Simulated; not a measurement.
# Cr4N: one candidate of a structure search

The task: take a trial cell of Cr4N to zero force and stress.

Program: an electronic-structure code. Level of theory: DFT PBE, scalar-relativistic, plane waves, PAW. These are calculated values, not measurements.

## 1. The structure to begin with

The structure is cubic, space group Im-3m (No. 229). Conventional cell: a = 4.778 Å, b = 4.778 Å, c = 4.778 Å, α = 90.00°, β = 90.00°, γ = 90.00°. Cr (site symmetry -3m) has 2 N at 2.07 Å as nearest neighbours. N (site symmetry m-3m) has 8 Cr at 2.07 Å as nearest neighbours.

Structure file:

```
Cr N
1.0
    -2.38914    2.38914    2.38914
     2.38914   -2.38914    2.38914
     2.38914    2.38914   -2.38914
Cr N
4 1
Direct
  0.00000 0.00000 0.50000
  0.50000 0.00000 0.00000
  0.50000 0.50000 0.50000
  0.00000 0.50000 0.00000
  0.00000 0.00000 0.00000
```

The cell is invented: species swapped into a database cell of NiHg4 (Im-3m, No. 229), with N on the Ni sites and Cr on the Hg sites. The dimensions are guesses.

## 2. A first look at the guess

The input, input.yaml:

```yaml
crystal:
  lattice:
    - [-2.38913878, 2.38913878, 2.38913878]
    - [2.38913878, -2.38913878, 2.38913878]
    - [2.38913878, 2.38913878, -2.38913878]
  atoms:
    - { symbol: Cr, position: [0.0, 0.0, 0.5], spin: -3.0 }
    - { symbol: Cr, position: [0.5, 0.0, 0.0], spin: -3.0 }
    - { symbol: Cr, position: [0.5, 0.5, 0.5], spin: 3.0 }
    - { symbol: Cr, position: [0.0, 0.5, 0.0], spin: 3.0 }
    - { symbol: "N", position: [0.0, 0.0, 0.0] }
basis:
  ecutwfc: 420
kpoints:
  mp_grid: { grid: [6, 6, 6] }
hamiltonian:
  xc: pbe
scf:
  occupations: { method: gaussian, width: 0.1 }
  lower_state_search: "off"
output:
  forces: true
  stress: true
  eigenvalues: true
  populations: true
magnetization:
  spin_polarized: true
```

The run is started by

```bash
$ dft run input.yaml --threads 1 --pin off --max-ram 2048MiB --backend cpu --events-out ev --progress --plain --runs-dir out
```

The log of the run, cut to the lines that bear on the results:

```text
Warning: RAYON_NUM_THREADS=1 ignored (pool sized by the plan → 1); use --threads N
[...]
Pseudopotentials: kind: paw
Pseudopotential: Cr, paw, valence charge 14, recommended cutoff 420 eV (normal), Cr.paw
Pseudopotential: N, paw, valence charge 5, recommended cutoff 420 eV (normal), N.paw
Functional definition: PBE
[...]
Crystal: 5 atoms, lattice volume = 54.549 Å³
Basis set: ecut = 420 eV, 1055 PW (Γ), exchange–correlation on 60×60×60 points (8 copies of the dense FFT grid, shifted against one another)
Bands: 44, of which v1, the nominal top of the filled ones, is band 31 counted from 1 (30 counted from 0)
Symmetry: 8 space group operations
Space group: Fmmm (ITA 69), of the structure as read, at distance tolerance 3.8e-5 Å
Magnetic group: BNS 139.534 (UNI 1194), of the structure as read, at distance tolerance 3.8e-5 Å
k-points: 46 of 216
[...]
Starting moments: Σ|m| = 12 μB on 4 of 5 sites
Starting magnetic order: altermagnet, d-wave, planar spin-momentum locking; spin-degenerate planes through Γ normal to [0 1 1], [1 1 0] of the run's lattice
[...]
SCF iter   1: F=—  HF=-13893.345197 eV  |F-HF|=—  |Δ(HF+E_count)|=         —  Δρ=9.34e-2 (↑9.34e-2 ↓9.34e-2)  dr2=7.61e0  dr2_m=2.39e0  M=0.000 μB ∫|m|=7.313 μB  β_m=0.30  ethr=3.10e-3  ⟨swp⟩=4.1  Hψ=12102  notcnv=0
[...]
spin=Collinear: Kerker preconditioning applied to the charge; magnetization (m = ρ↑ − ρ↓) channel mixes plain (no charge-response kernel on spin).
[...]
SCF converged after 17 iterations
an eigenvalue changed by more than its tolerance at an iteration that met the thresholds in force, so the SCF went on 1 time: the last check found none over its tolerance
Magnetization: -0.0000 μB (30.5000 up, 30.5000 down)
Absolute magnetization: 3.6277 μB (∫|ρ↑−ρ↓|, with the PAW one-centre terms)
Spin contamination: 0.9900 ħ² per cell (⟨S²⟩ above its minimum at these occupations)
Per-site moments (μB) at R_I (Å): [(-0.748438726560081, 0.8534851366167064), (-0.748438726560081, 0.8534851366167064), (0.7484347255060453, 0.8534851366167064), (0.748434725506046, 0.8534851366167064), (-3.66859340796322e-7, 0.8534851366167064)]
Free energy (F): -13892.285281 eV
[...]
E sigma→0 (E₀):  -13892.268936 eV
Entropy (-TS):   -0.032688 eV (-6.538 meV/atom)
Fermi energy:    18.030978 eV
[...]
--- Forces (eV/Å), atoms counted from 1 ---
  atom   1  Cr    -0.00000000     0.00000000     0.00000000
  atom   2  Cr     0.00000000     0.00000000    -0.00000000
  atom   3  Cr     0.00000000     0.00000000     0.00000000
  atom   4  Cr     0.00000000     0.00000000     0.00000000
  atom   5  N     -0.00000000     0.00000000    -0.00000000
[...]
--- Stress (GPa, compression-positive) ---
        4.024884      -0.000000      -0.000013
       -0.000000       5.476138       0.000000
       -0.000013       0.000000       4.024884
  P = ⅓ Tr σ = 4.5086 GPa (45.086 kbar)
--- Band table (eV; the first three rows and the last of 92) ---
[...]
--- Löwdin populations: 5 sites ---
  site symbol       q [e]    m [muB]
     0     Cr     13.7391    -0.9361
     1     Cr     13.7391    -0.9361
     2     Cr     13.7391     0.9361
     3     Cr     13.7391     0.9361
     4      N      5.7260    -0.0000
  spilling = 0.005207 (of n_electrons = 61.000000)
```

Run time: 21 s. Hardware: 1 thread of Arm Neoverse V2, shared host; peak memory 0.44 GiB.

Site by site:

```tsv
atom	moment in the atom's sphere (μB)	Löwdin electrons
Cr1	-0.75	13.74
Cr2	-0.75	13.74
Cr3	0.75	13.74
Cr4	0.75	13.74
N5	0.00	5.73
```

The Löwdin counts miss 0.32 of the 61 electrons, which the atomic orbitals do not span, so they are no charges.

Read-out: pressure 4.5 GPa, largest force 0.00 eV/Å, gap on this mesh none (metal). A guess like this is first relaxed loosely on the coarse mesh.

## 3. A loose first relaxation

input.yaml, as its differences from that of step 2:

```diff
@@ -27 +27,6 @@
   spin_polarized: true
+relax:
+  adjacent_minimum: "off"
+  f_tol: 0.04
+  max_steps: 70
+  cell: { stress_tol: 0.4 }
```

The run is started by

```bash
$ dft run input.yaml --threads 1 --pin off --max-ram 2048MiB --backend cpu --events-out ev --progress --plain --runs-dir out
```

The log of the run:

```text
Warning: RAYON_NUM_THREADS=1 ignored (pool sized by the plan → 1); use --threads N
Engine: dft, aarch64-unknown-linux-gnu
Pseudopotentials: kind: paw
Pseudopotential: Cr, paw, valence charge 14, recommended cutoff 420 eV (normal), Cr.paw
Pseudopotential: N, paw, valence charge 5, recommended cutoff 420 eV (normal), N.paw
Functional definition: PBE
  parameter kappa = 0.804
  parameter beta = 0.06672455060314922
  exchange = pbe_x(kappa = kappa, mu = beta*pi^2/3)
  correlation = pbe_c(beta = beta)
Crystal: 5 atoms, lattice volume = 54.549 Å³
Basis set: ecut = 420 eV, 1055 PW (Γ), exchange–correlation on 60×60×60 points (8 copies of the dense FFT grid, shifted against one another)
Bands: 44, of which v1, the nominal top of the filled ones, is band 31 counted from 1 (30 counted from 0)
Symmetry: 8 space group operations
Space group: Fmmm (ITA 69), of the structure as read, at distance tolerance 3.8e-5 Å
Magnetic group: BNS 139.534 (UNI 1194), of the structure as read, at distance tolerance 3.8e-5 Å
k-points: 46 of 216
Non-local potential: Cr, projectors of the file, l = 0: 3, l = 1: 2, l = 2: 3, l = 3: 1
Non-local potential: N, projectors of the file, l = 0: 2, l = 1: 2, l = 2: 1
PAW form: soft (Blöchl's): semilocal exchange-correlation on the pseudo side does not see the compensation charge
PAW one-centre angular grid: Cr, 590 points (default); XC on 64 Gauss nodes
PAW one-centre angular grid: N, 110 points (default); XC on 64 Gauss nodes
Initial density: superposition of atomic densities (chi_scale 0.1, normalization cell, long waves kept (reshape's long-wave potential 0.00 eV rms))
Starting moments: Σ|m| = 12 μB on 4 of 5 sites
Starting magnetic order: altermagnet, d-wave, planar spin-momentum locking; spin-degenerate planes through Γ normal to [0 1 1], [1 1 0] of the run's lattice
Initial wavefunctions: pseudopotential atomic-orbital guess
Functional: x = pbe(κ = 0.804, μ = 0.2195149727645171), c = pbe(β = 0.06672455060314922)
SCF iter   1: F=—  HF=-13893.345197 eV  |F-HF|=—  |Δ(HF+E_count)|=         —  Δρ=9.34e-2 (↑9.34e-2 ↓9.34e-2)  dr2=7.61e0  dr2_m=2.39e0  M=0.000 μB ∫|m|=7.313 μB  β_m=0.30  ethr=3.10e-3  ⟨swp⟩=4.1  Hψ=12102  notcnv=0
preconditioner: auto → Kerker (q_TF=auto, 2.780 Å⁻¹)  [metal: Δε(μ)=0.012 eV  Ē_g=7.318 eV  σ=0.100 eV  W_gap=0.07  n_scr=18 (ndim 8)  ℏωp=27.1 eV  f_vac=0.000  D(μ)=5.52/eV (n_scr^D=78)]
spin=Collinear: Kerker preconditioning applied to the charge; magnetization (m = ρ↑ − ρ↓) channel mixes plain (no charge-response kernel on spin).
SCF iter   2: F=—  HF=-13892.040909 eV  |F-HF|=—  |Δ(HF+E_count)|=    1.30e0  Δρ=6.24e-2 (↑6.24e-2 ↓6.24e-2)  dr2=1.87e0  dr2_m=1.45e0  M=0.000 μB ∫|m|=7.880 μB  β_m=0.30  ethr=3.10e-3  ⟨swp⟩=2.8  Hψ=7783  notcnv=0  defer=384
Mixer restart at iter 2: flushing history
spin-set hold released at iteration 2 (the charge has settled, or the pull on large starting moments outlasts its swing): the magnetisation degrees of freedom join the quasi-Newton model from the next iteration; the mixer history was flushed
SCF iter   3: F=—  HF=-13891.986549 eV  |F-HF|=—  |Δ(HF+E_count)|=   5.44e-2  Δρ=4.71e-2 (↑4.71e-2 ↓4.71e-2)  dr2=7.91e-1  dr2_m=8.81e-1  M=0.000 μB ∫|m|=7.631 μB  β_m=0.65  ethr=3.06e-3  ⟨swp⟩=2.0  Hψ=4652  notcnv=0  defer=382
SCF iter   4: F=—  HF=-13892.184991 eV  |F-HF|=—  |Δ(HF+E_count)|=   1.98e-1  Δρ=2.25e-2 (↑2.25e-2 ↓2.25e-2)  dr2=1.58e-1  dr2_m=2.15e-1  M=0.000 μB ∫|m|=6.445 μB  β_m=0.70  ethr=1.30e-3  ⟨swp⟩=2.6  Hψ=6584  notcnv=0  defer=378
SCF iter   5: F=—  HF=-13892.239215 eV  |F-HF|=—  |Δ(HF+E_count)|=   5.42e-2  Δρ=8.80e-3 (↑8.80e-3 ↓8.69e-3)  dr2=1.91e-2  dr2_m=3.24e-2  M=-0.001 μB ∫|m|=5.690 μB  β_m=0.85  ethr=2.60e-4  ⟨swp⟩=2.8  Hψ=6901  notcnv=0  defer=376
SCF iter   6: F=—  HF=-13892.278602 eV  |F-HF|=—  |Δ(HF+E_count)|=   3.94e-2  Δρ=5.68e-3 (↑3.71e-3 ↓5.68e-3)  dr2=2.31e-2  dr2_m=4.10e-3  M=0.010 μB ∫|m|=4.581 μB  β_m=0.93  ethr=3.13e-5  ⟨swp⟩=2.1  Hψ=7903  notcnv=0  defer=350
SCF iter   7: F=—  HF=-13892.296572 eV  |F-HF|=—  |Δ(HF+E_count)|=   1.80e-2  Δρ=1.42e-2 (↑1.42e-2 ↓9.40e-3)  dr2=3.76e-1  dr2_m=6.31e-3  M=-0.078 μB ∫|m|=4.490 μB  β_m=0.60  ethr=3.13e-5  ⟨swp⟩=2.1  Hψ=7007  notcnv=0  defer=340  recentre
SCF iter   8: F=—  HF=-13892.280838 eV  |F-HF|=—  |Δ(HF+E_count)|=   1.57e-2  Δρ=3.29e-3 (↑1.12e-3 ↓3.29e-3)  dr2=6.34e-3  dr2_m=1.75e-3  M=0.009 μB ∫|m|=4.467 μB  β_m=0.80  ethr=3.13e-5  ⟨swp⟩=2.1  Hψ=5904  notcnv=0  defer=340
SCF iter   9: F=—  HF=-13892.284116 eV  |F-HF|=—  |Δ(HF+E_count)|=   3.28e-3  Δρ=9.14e-4 (↑9.14e-4 ↓9.10e-4)  dr2=3.26e-4  dr2_m=3.47e-4  M=-0.000 μB ∫|m|=4.105 μB  β_m=0.90  ethr=1.04e-5  ⟨swp⟩=2.0  Hψ=4956  notcnv=0  defer=340
SCF iter  10: F=—  HF=-13892.285019 eV  |F-HF|=—  |Δ(HF+E_count)|=   9.03e-4  Δρ=4.92e-4 (↑4.59e-4 ↓4.92e-4)  dr2=1.82e-4  dr2_m=6.68e-5  M=0.000 μB ∫|m|=3.877 μB  β_m=0.95  ethr=5.35e-7  ⟨swp⟩=2.1  Hψ=6721  notcnv=0  defer=340
SCF iter  11: F=—  HF=-13892.285255 eV  |F-HF|=—  |Δ(HF+E_count)|=   2.37e-4  Δρ=2.44e-4 (↑2.44e-4 ↓1.97e-4)  dr2=2.59e-5  dr2_m=1.45e-5  M=-0.000 μB ∫|m|=3.688 μB  β_m=0.98  ethr=2.98e-7  ⟨swp⟩=2.0  Hψ=6309  notcnv=0  defer=340
SCF iter  12: F=—  HF=-13892.285280 eV  |F-HF|=—  |Δ(HF+E_count)|=   2.45e-5  Δρ=1.13e-4 (↑1.06e-4 ↓1.13e-4)  dr2=1.49e-5  dr2_m=1.87e-6  M=0.000 μB ∫|m|=3.638 μB  β_m=0.99  ethr=4.24e-8  ⟨swp⟩=2.0  Hψ=6396  notcnv=0  defer=340
SCF iter  13: F=—  HF=-13892.285281 eV  |F-HF|=—  |Δ(HF+E_count)|=   7.80e-7  Δρ=4.21e-5 (↑4.21e-5 ↓4.09e-5)  dr2=3.44e-6  dr2_m=9.50e-8  M=-0.000 μB ∫|m|=3.630 μB  β_m=0.97  ethr=2.44e-8  ⟨swp⟩=2.0  Hψ=5177  notcnv=0  defer=340
SCF iter  14: F=—  HF=-13892.285281 eV  |F-HF|=—  |Δ(HF+E_count)|=   8.67e-8  Δρ=1.30e-5 (↑1.14e-5 ↓1.30e-5)  dr2=3.16e-7  dr2_m=8.01e-9  M=-0.000 μB ∫|m|=3.626 μB  β_m=0.99  ethr=5.65e-9  ⟨swp⟩=2.0  Hψ=4871  notcnv=0  defer=340
SCF iter  15: F=—  HF=-13892.285281 eV  |F-HF|=—  |Δ(HF+E_count)|=   3.83e-8  Δρ=1.03e-5 (↑8.70e-6 ↓1.03e-5)  dr2=2.40e-7  dr2_m=1.83e-9  M=0.000 μB ∫|m|=3.627 μB  β_m=0.81  ethr=1.64e-10  ⟨swp⟩=9.3  Hψ=15671  notcnv=0
iter 16 did not close the SCF: its close was put off until two iterations running show no level that it waits for move by more than its bar (scf_convergence_deferred on its scf_iter line)
SCF iter  16: F=-13892.285281 eV  HF=-13892.285281 eV  |F-HF|=4.74e-8  |Δ(HF+E_count)|=   1.29e-8  Δρ=5.04e-6 (↑5.04e-6 ↓3.61e-6)  dr2=4.90e-8  dr2_m=6.42e-10  M=-0.000 μB ∫|m|=3.627 μB  β_m=0.63  ethr=1.64e-10  ⟨swp⟩=2.0  Hψ=11096  notcnv=0
SCF iter  17: F=-13892.285281 eV  HF=-13892.285281 eV  |F-HF|=5.64e-9  |Δ(HF+E_count)|=   1.52e-9  Δρ=2.11e-6 (↑2.11e-6 ↓9.84e-7)  dr2=6.08e-9  dr2_m=2.43e-10  M=-0.000 μB ∫|m|=3.627 μB  ethr=8.03e-11  ⟨swp⟩=1.1  Hψ=8141  notcnv=0
SCF 1 converged in 17 iterations: F = -13892.285281 eV  dr2 = 6.08e-9
relax step   1: F+E_penalty+E_count = -13892.28528060 eV  Δ(F+E_penalty+E_count) = +0.000e0 eV  max|allowed force component| = 2.209e-29 eV/Å  Δτ_max = 0.0000 Å  P = +4.509 GPa  Ω = 54.549 Å³  (17 SCF iters, dr2 threshold 1.00e-7 eV, accepted)
[... 22 lines left out ...]
relax step   2: F+E_penalty+E_count = -13892.29949407 eV  Δ(F+E_penalty+E_count) = -1.421e-2 eV  max|allowed force component| = 2.274e-29 eV/Å  Δτ_max = 0.0000 Å  P = +2.941 GPa  Ω = 55.166 Å³  energy of the carried Pulay correction = -9.619e-4 eV  (13 SCF iters, dr2 threshold 5.00e-7 eV, accepted)
[... 21 lines left out ...]
relax step   3: F+E_penalty+E_count = -13892.31096295 eV  Δ(F+E_penalty+E_count) = -1.147e-2 eV  max|allowed force component| = 3.376e-29 eV/Å  Δτ_max = 0.0000 Å  P = -0.721 GPa  Ω = 56.528 Å³  energy of the carried Pulay correction = -3.042e-3 eV  (13 SCF iters, dr2 threshold 5.00e-7 eV, accepted)
[... 13 lines left out ...]
relax step   4: F+E_penalty+E_count = -13892.31194101 eV  Δ(F+E_penalty+E_count) = -9.781e-4 eV  max|allowed force component| = 4.071e-29 eV/Å  Δτ_max = 0.0000 Å  P = -0.001 GPa  Ω = 56.291 Å³  energy of the carried Pulay correction = -2.683e-3 eV  (8 SCF iters, dr2 threshold 5.00e-7 eV, accepted)
[... 12 lines left out ...]
relax step   5: F+E_penalty+E_count = -13892.31194133 eV  Δ(F+E_penalty+E_count) = -3.112e-7 eV  max|allowed force component| = 3.313e-29 eV/Å  Δτ_max = 0.0000 Å  P = -0.000 GPa  Ω = 56.293 Å³  energy of the carried Pulay correction = -2.684e-3 eV  (7 SCF iters, accepted)
[... 11 lines left out ...]
relax step   6: F+E_penalty+E_count = -13892.31493299 eV  Δ(F+E_penalty+E_count) = -2.992e-3 eV  max|allowed force component| = 2.146e-29 eV/Å  Δτ_max = 0.0000 Å  P = +0.085 GPa  Ω = 56.293 Å³  stress off target by 1.39e-1 GPa  SCF on the basis re-selected at this cell (its energy is not comparable with the rows above)  (6 SCF iters)
basis re-selected at this cell: Δ(F+E_penalty+E_count) = -2.992e-3 eV, ΔP = +0.085 GPa vs the last step (what re-selecting the basis moved, of the pressure what is left beyond the Pulay correction that the steps carried, after the strain that the cell walked since its last selection, with what the two solves' SCF thresholds leave and, on support functions, any second-order correction that the steps lacked; it is no measure of the basis error at this ecutwfc). This SCF's stress stands 1.39e-1 GPa from its target on what of the cell is left free (relax.cell.stress_tol is 4.00e-1 GPa) and its largest allowed force component is 2.15e-29 eV/Å (relax.f_tol is 4.00e-2 eV/Å): within both
SCF converged after 6 iterations
Magnetization: -0.0000 μB (30.5000 up, 30.5000 down)
Absolute magnetization: 5.1892 μB (∫|ρ↑−ρ↓|, with the PAW one-centre terms)
Spin contamination: 1.6752 ħ² per cell (⟨S²⟩ above its minimum at these occupations)
Per-site moments (μB) at R_I (Å): [(-1.0753635443022296, 0.8625558896241), (-1.0753635443022285, 0.8625558896241), (1.0753634773268768, 0.862555755313052), (1.0753634773268772, 0.8625557553130522), (3.269927572143992e-8, 0.862555755313052)]
Free energy (F): -13892.314933 eV
Harris-Foulkes:  -13892.314933 eV  (|F-HF|=2.80e-9)
Internal energy: -13892.290934 eV  (E = F + TS)
E sigma→0 (E₀):  -13892.302933 eV
Entropy (-TS):   -0.023999 eV (-4.800 meV/atom)
Fermi energy:    17.371628 eV
--- Per-component energies (eV) ---
  E_band       = -657.465369
  E_kinetic    = 1510.465944
  E_local      = -5514.109360  (includes V_loc(G=0)·N_el)
  E_nonlocal   = 372.025458
  E_hartree    = 2376.885657
  E_xc         = -617.922472
  E_vxc        = -788.055250  (∫ρ·V_xc dr)
  E_paw        = -4916.316165  (= ΣΔE_a)
  E_vpaw       = -991.565455  (= ΣTr[D̂ρ^β])
  E_aug_tail   = 0.001576  (compensation charges beyond the density's cutoff)
  E_ewald      = -7103.321572
  E_smearing   = -0.023999  (= −TS)
  E_closure    = -0.000000  (closes the sum)
  Σ components = -13892.314933   (vs F -13892.314933, Δ=0.00e0)
--- Forces (eV/Å), atoms counted from 1 ---
  atom   1  Cr    -0.00000000     0.00000000     0.00000000
  atom   2  Cr    -0.00000000     0.00000000     0.00000000
  atom   3  Cr     0.00000000     0.00000000     0.00000000
  atom   4  Cr     0.00000000     0.00000000     0.00000000
  atom   5  N      0.00000000     0.00000000     0.00000000
  max |Σ_I F_I| component: 8.84e-29 eV/Å
--- Stress (GPa, compression-positive) ---
        0.058028      -0.000000       0.000002
       -0.000000       0.138678       0.000000
        0.000002       0.000000       0.058028
  P = ⅓ Tr σ = 0.0849 GPa (0.849 kbar)
--- Band table (eV; the first three rows and the last of 92) ---
  k-point 0 ↑: bands = ["-54.9120", "-54.7992", "-53.6066", "-53.5141", "-26.6231", "-26.4670", "-26.3548", "-26.3482", "-26.3222", "-25.8320", "-25.4577", "-24.9376", "-24.8961", "-24.8281", "-24.7285", "-24.6174", "0.2778", "11.2323", "12.6807", "12.6815", "12.7025", "12.9608", "12.9768", "14.1374", "14.1911", "15.1464", "15.5227", "15.6642", "17.2179", "17.5827", "17.6066", "17.8476", "18.2469", "18.5725", "19.4511", "19.5463", "19.6789", "20.1151", "20.2862", "20.6974", "20.7942", "22.6020", "22.6607", "22.9197"]
[... 3 lines left out ...]
--- Relaxed structure (5 steps of the walk, 5 accepted, 1 SCFs on fresh bases) ---
  F+E_penalty+E_count = -13892.31493299 eV   max|allowed force component| = 2.146e-29 eV/Å   (the final SCF, on the basis selected at the relaxed cell)
  cell:  # Å, volume = 56.2927 Å³
    - [-2.399044110749817, 2.4452084710130237, 2.399044110749817]
    - [2.3990435431492023, -2.4452084710130237, 2.3990435431492023]
    - [2.399044110749817, 2.4452084710130237, -2.399044110749817]
  atoms:
    - { symbol: Cr, position: [0.0, 0.0, 0.49999999999999994] }
    - { symbol: Cr, position: [0.5, 0.0, -2.3774077394725373e-17] }
    - { symbol: Cr, position: [0.5, 0.5, 0.49999999999999994] }
    - { symbol: Cr, position: [0.0, 0.5, 1.2658973571164523e-18] }
    - { symbol: N, position: [-3.84717099939654e-35, -4.628885917014868e-36, 3.384282407695053e-35] }
--- Löwdin populations: 5 sites ---
  site symbol       q [e]    m [muB]
     0     Cr     13.7313    -1.3443
     1     Cr     13.7313    -1.3443
     2     Cr     13.7314     1.3443
     3     Cr     13.7314     1.3443
     4      N      5.7465     0.0000
  spilling = 0.005378 (of n_electrons = 61.000000)
```

Wall time 81 s (1 thread of Arm Neoverse V2, shared host); peak memory 0.46 GiB.

The steps of the relaxation:

```
step  E - E(step 1) (eV/cell)  largest force component (eV/Å)  pressure (GPa)  volume (Å³)
   1                   0.0000                          0.0000            4.51        54.55
   2                  -0.0142                          0.0000            2.94        55.17
   3                  -0.0257                          0.0000           -0.72        56.53
   4                  -0.0267                          0.0000            0.00        56.29
   5                  -0.0267                          0.0000            0.00        56.29
   6                  -0.0297                          0.0000            0.08        56.29
```

Step 1 is the start. Step 6 repeats the geometry before it on a plane-wave basis chosen anew for that cell, so its energy need not be comparable with the rows above.

Lengths and angles in the start's conventional setting:

|  | before | after | change |
| --- | --- | --- | --- |
| a (Å) | 4.778 | 4.798 | +0.4 % |
| b (Å) | 4.778 | 4.890 | +2.3 % |
| c (Å) | 4.778 | 4.798 | +0.4 % |
| volume (Å³/atom) | 10.91 | 11.26 | +3.2 % |
| shortest distance (Å) | 2.069 | 2.091 | +1.1 % |
| space group (0.01 Å) | Im-3m | I4/mmm | changed |

By site:

```tsv
atom	moment in the atom's sphere (μB)	Löwdin electrons
Cr1	-1.08	13.73
Cr2	-1.08	13.73
Cr3	1.08	13.73
Cr4	1.08	13.73
N5	0.00	5.75
```

The Löwdin counts miss 0.33 of the 61 electrons, which the atomic orbitals do not span, so they are no charges.

(Part 1 of 2 ends here.)
